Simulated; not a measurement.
**Cd4TeSe3: melt and quench**

The task, for Cd4TeSe3: follow a random packing through a hot liquid and a fast quench, and see what structure it leaves.

Program: an electronic-structure code. Level of theory: DFT PBE, scalar-relativistic, plane waves, PAW. These are calculated values, not measurements.

**1. Starting point**

The structure is orthorhombic, space group Pmm2 (No. 25). The conventional cell has a = 4.469 Å, b = 8.961 Å, c = 6.268 Å, α = 90.00°, β = 90.00°, γ = 90.00°. Around Cd (site symmetry m) lie 3 Se at 2.69 to 2.70 Å and 1 Te at 2.84 Å. Cd (site symmetry mm2) is surrounded by 4 Se at 2.70 to 2.71 Å. Cd (site symmetry mm2) has 2 Se at 2.71 Å and 2 Te at 2.82 Å as nearest neighbours. Te (site symmetry mm2) has 4 Cd at 2.82 to 2.84 Å as nearest neighbours. Se (site symmetry m) has 4 Cd at 2.70 to 2.71 Å as nearest neighbours. Around Se (site symmetry mm2) lie 4 Cd at 2.69 to 2.71 Å.

As a file:

```cif
data_structure
_symmetry_space_group_name_H-M 'P 1'
_symmetry_Int_Tables_number 1
_cell_length_a 4.4694
_cell_length_b 8.9615
_cell_length_c 6.2681
_cell_angle_alpha 90.000
_cell_angle_beta 90.000
_cell_angle_gamma 90.000
_cell_volume 251.05
loop_
_atom_site_label
_atom_site_type_symbol
_atom_site_fract_x
_atom_site_fract_y
_atom_site_fract_z
_atom_site_occupancy
Cd1 Cd 0.00000 0.23831 0.00823 1
Cd2 Cd 0.50000 0.00000 0.50446 1
Cd3 Cd 0.00000 0.76168 0.00823 1
Cd4 Cd 0.50000 0.50000 0.47792 1
Te1 Te 0.00000 0.50000 0.75290 1
Se1 Se 0.50000 0.24318 0.25009 1
Se2 Se 0.00000 0.00000 0.74809 1
Se3 Se 0.50000 0.75682 0.25009 1
```

The structure comes from the Materials Project (structure only).

**2. A first look at the start**

input.yaml

```yaml
crystal:
  lattice:
    - [4.4693518491, 0.0, 0.0]
    - [0.0, 8.9614598086, 0.0]
    - [0.0, 0.0, 6.268114]
  atoms:
    - { symbol: Cd, position: [0.0, 0.238315, 0.008231] }
    - { symbol: Cd, position: [0.5, 0.0, 0.504459] }
    - { symbol: Cd, position: [0.0, 0.761685, 0.008231] }
    - { symbol: Cd, position: [0.5, 0.5, 0.477917] }
    - { symbol: Te, position: [0.0, 0.5, 0.752899] }
    - { symbol: Se, position: [0.5, 0.243177, 0.250086] }
    - { symbol: Se, position: [0.0, 0.0, 0.748091] }
    - { symbol: Se, position: [0.5, 0.756823, 0.250086] }
basis:
  ecutwfc: 420
kpoints:
  mp_grid: { grid: [4, 2, 4] }
hamiltonian:
  xc: pbe
scf:
  occupations: { method: gaussian, width: 0.1 }
output:
  forces: true
  stress: true
  eigenvalues: true
```

Launch:

```sh
> dft run input.yaml --threads 2 --pin off --max-ram 5120MiB --backend cpu --events-out ev --progress --plain --runs-dir out
```

Standard output, shortened:

```text
[...]
SCF converged after 7 iterations
Free energy (F): -56409.592930 eV
[...]
E sigma→0 (E₀):  -56409.592816 eV
Entropy (-TS):   -0.000227 eV (-0.028 meV/atom)
Fermi energy:    6.963545 eV
[...]
--- Forces (eV/Å), atoms counted from 1 ---
  atom   1  Cd    -0.00000000    -0.03209012     0.00085593
  atom   2  Cd     0.00000000     0.00000000     0.04255781
  atom   3  Cd    -0.00000000     0.03209012     0.00085593
  atom   4  Cd     0.00000000     0.00000000    -0.06865786
  atom   5  Te     0.00000000     0.00000000    -0.01203799
  atom   6  Se     0.00000000     0.01774806     0.01301830
  atom   7  Se     0.00000000     0.00000000     0.01037931
  atom   8  Se     0.00000000    -0.01774806     0.01301830
[...]
--- Stress (GPa, compression-positive) ---
       -0.011599       0.000000       0.000000
        0.000000      -0.142938       0.000000
        0.000000       0.000000      -0.132748
  P = ⅓ Tr σ = -0.0958 GPa (-0.958 kbar)
--- Band table (eV; the first three rows and the last of 18) ---
[...]
```

It took 33 s on 2 threads of AMD EPYC (Zen 3), shared host; peak memory 0.7 GiB.

Read-out: pressure -0.1 GPa, largest force 0.07 eV/Å, gap on this mesh 0.34 eV. By this gap the next run takes a mesh of 8×4×6 and a smearing of 0.02 eV.

**3. Relaxing cell and atoms**

input.yaml: that of step 2 with these lines changed.

```diff
@@ -17,3 +17,3 @@
 kpoints:
-  mp_grid: { grid: [4, 2, 4] }
+  mp_grid: { grid: [8, 4, 6] }
 hamiltonian:
@@ -21,3 +21,3 @@
 scf:
-  occupations: { method: gaussian, width: 0.1 }
+  occupations: { method: gaussian, width: 0.02 }
 output:
@@ -26 +26,6 @@
   eigenvalues: true
+relax:
+  adjacent_minimum: "off"
+  f_tol: 0.01
+  max_steps: 80
+  cell: { stress_tol: 0.05 }
```

Launch:

```sh
> dft run input.yaml --threads 2 --pin off --max-ram 5120MiB --backend cpu --events-out ev --progress --plain --runs-dir out
```

Standard output, shortened:

```text
Warning: RAYON_NUM_THREADS=2 ignored (pool sized by the plan → 2); use --threads N
[...]
Pseudopotentials: kind: paw
Pseudopotential: Cd, paw, valence charge 20, recommended cutoff 420 eV (normal), Cd.paw
Pseudopotential: Te, paw, valence charge 16, recommended cutoff 420 eV (normal), Te.paw
Pseudopotential: Se, paw, valence charge 16, recommended cutoff 420 eV (normal), Se.paw
Functional definition: PBE
[...]
Crystal: 8 atoms, lattice volume = 251.050 Å³
Basis set: ecut = 420 eV, 4915 PW (Γ), exchange–correlation on 60×120×90 points (8 copies of the dense FFT grid, shifted against one another)
Bands: 87, of which v1, the nominal top of the filled ones, is band 72 counted from 1 (71 counted from 0)
Symmetry: 4 space group operations
Space group: Pmm2 (ITA 25), of the structure as read, at distance tolerance 6.3e-5 Å
k-points: 60 of 192 (time reversal used)
[...]
        0.000000       0.000000       0.039324
  P = ⅓ Tr σ = 0.0107 GPa (0.107 kbar)
--- Band table (eV; the first three rows and the last of 60) ---
[...]
--- Relaxed structure (3 steps of the walk, 3 accepted, 1 SCFs on fresh bases) ---
  F+E_penalty+E_count = -56409.66244570 eV   max|allowed force component| = 8.499e-3 eV/Å   (the final SCF, on the basis selected at the relaxed cell)
  cell:  # Å, volume = 250.0262 Å³
    - [4.461266492989616, 0.0, 0.0]
    - [0.0, 8.925785458658845, 0.0]
    - [0.0, 0.0, 6.278860423959575]
  atoms:
    - { symbol: Cd, position: [0.0, 0.23829914195923693, 0.008628012948017273] }
    - { symbol: Cd, position: [0.5, 0.0, 0.5078368253979151] }
    - { symbol: Cd, position: [0.0, 0.7617008580407627, 0.008628012948017273] }
    - { symbol: Cd, position: [0.5, 0.5, 0.47416389682669496] }
    - { symbol: Te, position: [0.0, 0.5, 0.7509158218663318] }
    - { symbol: Se, position: [0.5, 0.24239042161477065, 0.2502390713818536] }
    - { symbol: Se, position: [0.0, 0.0, 0.749349287249316] }
    - { symbol: Se, position: [0.5, 0.7576095783852292, 0.2502390713818536] }
```

It took 10 min on 2 threads of AMD EPYC (Zen 3), shared host; peak memory 1.2 GiB.

Step by step:

| step | energy from step 1 (eV/cell) | largest force component (eV/Å) | pressure (GPa) | volume (Å³) |
| --- | --- | --- | --- | --- |
| 1 | 0.0000 | 0.0715 | -0.15 | 251.05 |
| 2 | -0.0018 | 0.0506 | 0.06 | 249.69 |
| 3 | -0.0025 | 0.0085 | 0.01 | 250.03 |
| 4 | -0.0023 | 0.0085 | 0.01 | 250.03 |

Step 1 is the start. Step 4 repeats the geometry before it on a plane-wave basis chosen anew for that cell, so its energy need not be comparable with the rows above.

|  | before | after | change |
| --- | --- | --- | --- |
| a (Å) | 4.469 | 4.461 | -0.2 % |
| b (Å) | 8.961 | 8.926 | -0.4 % |
| c (Å) | 6.268 | 6.279 | +0.2 % |
| volume (Å³/atom) | 31.38 | 31.25 | -0.4 % |
| shortest distance (Å) | 2.687 | 2.679 | -0.3 % |
| space group (0.01 Å) | Pmm2 | Pmm2 | same |

The run keeps the 4 symmetry operations of the start, so it could not have lowered the symmetry.

**4. The random packing**

12 Cd, 3 Te, 9 Se were thrown into a skewed cell at random, at 1.08 times a reference volume of the solid, and pushed apart as soft spheres.

The cell holds 12 Cd, 3 Te, 9 Se: a = 9.533 Å, b = 9.204 Å, c = 9.257 Å, α = 93.06°, β = 87.28°, γ = 90.63°.

**5. Langevin stage at 2200 K**

The cutoff is lowered while the worst contacts of the packing are taken out. One k point, a Fermi-Dirac width of 0.190 eV and a fixed cell.

input.yaml

```yaml
crystal:
  lattice:
    - [9.530245, -0.048418, 0.222129]
    - [-0.048418, 9.200631, -0.246305]
    - [0.222129, -0.246305, 9.250613]
  atoms:
    - { symbol: Cd, position: [0.4597625838, 0.0406512455, 0.0253994733] }
    - { symbol: Cd, position: [0.9754449567, 0.6073788643, 0.9526680051] }
    - { symbol: Cd, position: [0.5716111975, 0.7339935166, 0.6951125943] }
    - { symbol: Cd, position: [0.080926383, 0.0611286452, 0.8052412329] }
    - { symbol: Cd, position: [0.1575383751, 0.7501869684, 0.7488035364] }
    - { symbol: Cd, position: [0.9487941168, 0.9536270225, 0.0600835176] }
    - { symbol: Cd, position: [0.8409884239, 0.988591957, 0.5102572385] }
    - { symbol: Cd, position: [0.9628616205, 0.3625628958, 0.4085617795] }
    - { symbol: Cd, position: [0.4580183243, 0.3936987686, 0.4479516003] }
    - { symbol: Cd, position: [0.7130850913, 0.4119226657, 0.0210209136] }
    - { symbol: Cd, position: [0.6934727973, 0.2036212248, 0.2930234108] }
    - { symbol: Cd, position: [0.1624226982, 0.0871386998, 0.4374333122] }
    - { symbol: Te, position: [0.461963691, 0.7850142854, 0.3465430389] }
    - { symbol: Te, position: [0.3561454044, 0.4744364062, 0.9214787205] }
    - { symbol: Te, position: [0.1647060969, 0.5578379151, 0.4869833966] }
    - { symbol: Se, position: [0.7841216045, 0.5875331251, 0.3443892015] }
    - { symbol: Se, position: [0.0202309716, 0.3944504717, 0.1087157263] }
    - { symbol: Se, position: [0.2720777184, 0.8456630687, 0.0332237929] }
    - { symbol: Se, position: [0.3253273783, 0.2001295769, 0.2217609847] }
    - { symbol: Se, position: [0.0114992491, 0.8542868565, 0.330862639] }
    - { symbol: Se, position: [0.8702029922, 0.4917911924, 0.7158304336] }
    - { symbol: Se, position: [0.3646530111, 0.0646750379, 0.7736305361] }
    - { symbol: Se, position: [0.7045552896, 0.0911973528, 0.7327032454] }
    - { symbol: Se, position: [0.7188117347, 0.7639716757, 0.9138008858] }
  symmetry: { detect: false }
basis:
  ecutwfc: 320
  xc_grid: 1
kpoints:
  mp_grid: { grid: [1, 1, 1], shift: [0.25, 0.25, 0.25] }
hamiltonian:
  xc: pbe
scf:
  occupations: { method: fermi_dirac, width: 0.1896 }
  lower_state_search: "off"
  convergence: { dr2_threshold: 1.0e-05 }
output:
  forces: true
  stress: true
md:
  timestep: 3.0
  n_steps: 24
  ensemble: nvt_langevin
  friction: 0.03
  temperature: 2200.0
  initial_velocities: maxwell_boltzmann
  seed: 2301
```

Launch:

```sh
> dft run input.yaml --threads 2 --pin off --max-ram 5120MiB --backend cpu --events-out ev --progress --plain --runs-dir out
```

Standard output, shortened:

```text
Warning: basis.ecutwfc = 320 eV is below the records' recommended 420 eV, and the density's cutoff is lower with it unless basis.ecutrho_ratio is high enough to keep the records' density cutoff: compare with a run at a higher cutoff
Warning: scf.convergence.dr2_threshold = 1e-5 eV is looser than this run's default, which is 1e-7 eV or tighter. The error in the forces grows as the threshold's square root, so leave the key out unless less accurate forces are enough
Warning: output.stress: scf.convergence.dr2_threshold = 1e-5 eV is looser than the 2.4e-9 eV advised for a printed stress (1e-10 eV for each atom of the cell: 24). What an SCF threshold leaves in a stress goes as its square root, and in the free energy as the threshold itself, and one [...]
Warning: RAYON_NUM_THREADS=2 ignored (pool sized by the plan → 2); use --threads N
band count auto-derived: 271 (N_el = 432.0; filled up to band 216; 260 by the electrons, moments and atoms)
[...]
[... 5 set-up lines as earlier in the session ...]
[...]
Crystal: 24 atoms, lattice volume = 810.085 Å³
Basis set: ecut = 320 eV, 10551 PW (Γ)
Bands: 271, of which v1, the nominal top of the filled ones, is band 216 counted from 1 (215 counted from 0)
Symmetry: 1 space group operations
k-points: 1
[...]
SCF iter   1: F=—  HF=-169209.767572 eV  |F-HF|=—  |Δ(HF+E_count)|=         —  Δρ=3.31e-3  dr2=2.50e-1  ethr=1.77e-3  ⟨swp⟩=5.0  Hψ=917  notcnv=0  defer=19
[...]
md step     0: t =     0.00 fs  T =  2108.3 K  F+E_penalty+E_count = -169209.73971031 eV  E_kin = 6.540556 eV  P_inst = -1.2343 GPa  (6 SCF iters)
[...]
md step     2: t =     6.00 fs  T =  2476.0 K  F+E_penalty+E_count = -169209.61445844 eV  E_kin = 7.681075 eV  P_inst = -0.9573 GPa  (6 SCF iters)
[...]
md step     4: t =    12.00 fs  T =  1815.3 K  F+E_penalty+E_count = -169209.44420973 eV  E_kin = 5.631523 eV  P_inst = -1.0354 GPa  (6 SCF iters)
[...]
md step     6: t =    18.00 fs  T =  1794.2 K  F+E_penalty+E_count = -169209.29822720 eV  E_kin = 5.566110 eV  P_inst = -0.8538 GPa  (4 SCF iters)
[...]
md step     8: t =    24.00 fs  T =  2101.9 K  F+E_penalty+E_count = -169209.25434741 eV  E_kin = 6.520443 eV  P_inst = -0.6019 GPa  (4 SCF iters)
[...]
md step     9: t =    27.00 fs  T =  2301.1 K  F+E_penalty+E_count = -169209.27492813 eV  E_kin = 7.138611 eV  P_inst = -0.4878 GPa  (4 SCF iters)
[...]
SCF iter   1: F=—  HF=-169209.388474 eV  |F-HF|=—  |Δ(HF+E_count)|=         —  Δρ=2.37e-3  dr2=5.63e-2  ethr=1.30e-5  ⟨swp⟩=2.0  Hψ=1042  notcnv=0
```

**6. The output, continued: Langevin dynamics at 2200 K from a random packing**

The log, continued, shortened:

```text
[...]
SCF iter   2: F=—  HF=-169209.384237 eV  |F-HF|=—  |Δ(HF+E_count)|=   4.24e-3  Δρ=1.62e-3  dr2=3.31e-2  ethr=1.30e-5  ⟨swp⟩=2.0  Hψ=456  notcnv=0
[...]
md step    10: t =    30.00 fs  T =  2657.6 K  F+E_penalty+E_count = -169209.37372825 eV  E_kin = 8.244624 eV  P_inst = -0.3482 GPa  (5 SCF iters)
[...]
md step    13: t =    39.00 fs  T =  2472.9 K  F+E_penalty+E_count = -169209.64071125 eV  E_kin = 7.671528 eV  P_inst = -0.3088 GPa  (4 SCF iters)
[...]
md step    16: t =    48.00 fs  T =  1810.8 K  F+E_penalty+E_count = -169209.76229794 eV  E_kin = 5.617576 eV  P_inst = -0.2967 GPa  (4 SCF iters)
[...]
md step    19: t =    57.00 fs  T =  1863.7 K  F+E_penalty+E_count = -169209.73739324 eV  E_kin = 5.781790 eV  P_inst = 0.1106 GPa  (4 SCF iters)
[...]
SCF converged after 5 iterations
Free energy (F): -169209.951215 eV
[...]
E sigma→0 (E₀):  -169209.118663 eV
Entropy (-TS):   -1.665105 eV (-69.379 meV/atom)
Fermi energy:    6.504721 eV
[...]
--- Forces (eV/Å), atoms counted from 1 ---
  atom   1  Cd    -0.16671983    -0.01906721     0.17537932
  atom   2  Cd    -0.10719634     0.32083887    -0.07290386
  atom   3  Cd    -0.00662648    -0.04103584    -0.34767054
  atom   4  Cd     0.13401065     0.07737357     0.20494450
  atom   5  Cd    -0.11071183    -0.84367799    -2.15764651
  atom   6  Cd     0.35060233     0.25608351     0.22519858
  atom   7  Cd     0.43120591    -0.95729035    -2.63815293
  atom   8  Cd     0.17667564     0.47934314     0.28699374
[...]
--- Stress (GPa, compression-positive) ---
       -0.397564       0.730126      -1.095891
        0.730126      -0.545580       0.805495
       -1.095891       0.805494      -0.237562
  P = ⅓ Tr σ = -0.3936 GPa (-3.936 kbar)
--- MD trajectory: 24 steps, t = 0.0 → 72.0 fs ---
  final state: T = 2319.6 K   F+E_penalty+E_count = -169209.95121531 eV   E_kin = 7.195968 eV
```

Run time: 14 min. Hardware: 2 threads of AMD EPYC (Zen 3), shared host; peak memory 1.2 GiB.

**7. What the atoms did**

The trajectory, every 2 steps (energies from step 0); msd is the mean square displacement from the start, the centre of mass held:

```csv
time (fs),T (K),potential energy change (meV/atom),pressure (GPa),msd Se (Å²),msd Cd (Å²),msd Te (Å²)
0.0,2108,0.0,-1.2,0.000,0.000,0.000
6.0,2476,5.2,-1.0,0.004,0.001,0.001
12.0,1815,12.3,-1.0,0.013,0.005,0.003
18.0,1794,18.4,-0.9,0.025,0.009,0.007
24.0,2102,20.2,-0.6,0.043,0.014,0.013
30.0,2658,15.2,-0.3,0.065,0.021,0.020
36.0,2572,7.4,-0.3,0.091,0.033,0.027
42.0,2390,0.7,-0.3,0.119,0.045,0.038
48.0,1811,-0.9,-0.3,0.145,0.056,0.052
54.0,2213,-0.8,0.1,0.172,0.067,0.065
60.0,1940,-0.6,0.2,0.197,0.081,0.079
66.0,2304,-3.7,0.5,0.222,0.095,0.092
72.0,2320,-8.8,0.6,0.250,0.108,0.105
```

time (fs), T (K) and a bar:
```
      0.0       2108 ###########
      3.0       2499 #####################
      6.0       2476 ####################
      9.0       1843 #####
     12.0       1815 #####
     15.0       1622 
     18.0       1794 ####
     21.0       2170 #############
     24.0       2102 ###########
     27.0       2301 ################
     30.0       2658 ########################
     33.0       2897 ##############################
     39.0       2473 ####################
     42.0       2390 ##################
     45.0       1802 ####
     48.0       1811 ####
     51.0       1869 ######
     54.0       2213 ##############
     57.0       1864 ######
     60.0       1940 #######
     63.0       2401 ##################
     66.0       2304 ################
     69.0       2224 ##############
     72.0       2320 ################
```

Bonds that form or break, judged by distance (formed within 1.15 times the sum of covalent radii and held on average over 12 fs, broken when stretched by half; pairs already stretched at the start don't count as bonds):

```csv
time (fs),bond,event
69.0,Te14–Se22,forms
```

(Continued in part 2 of 2.)
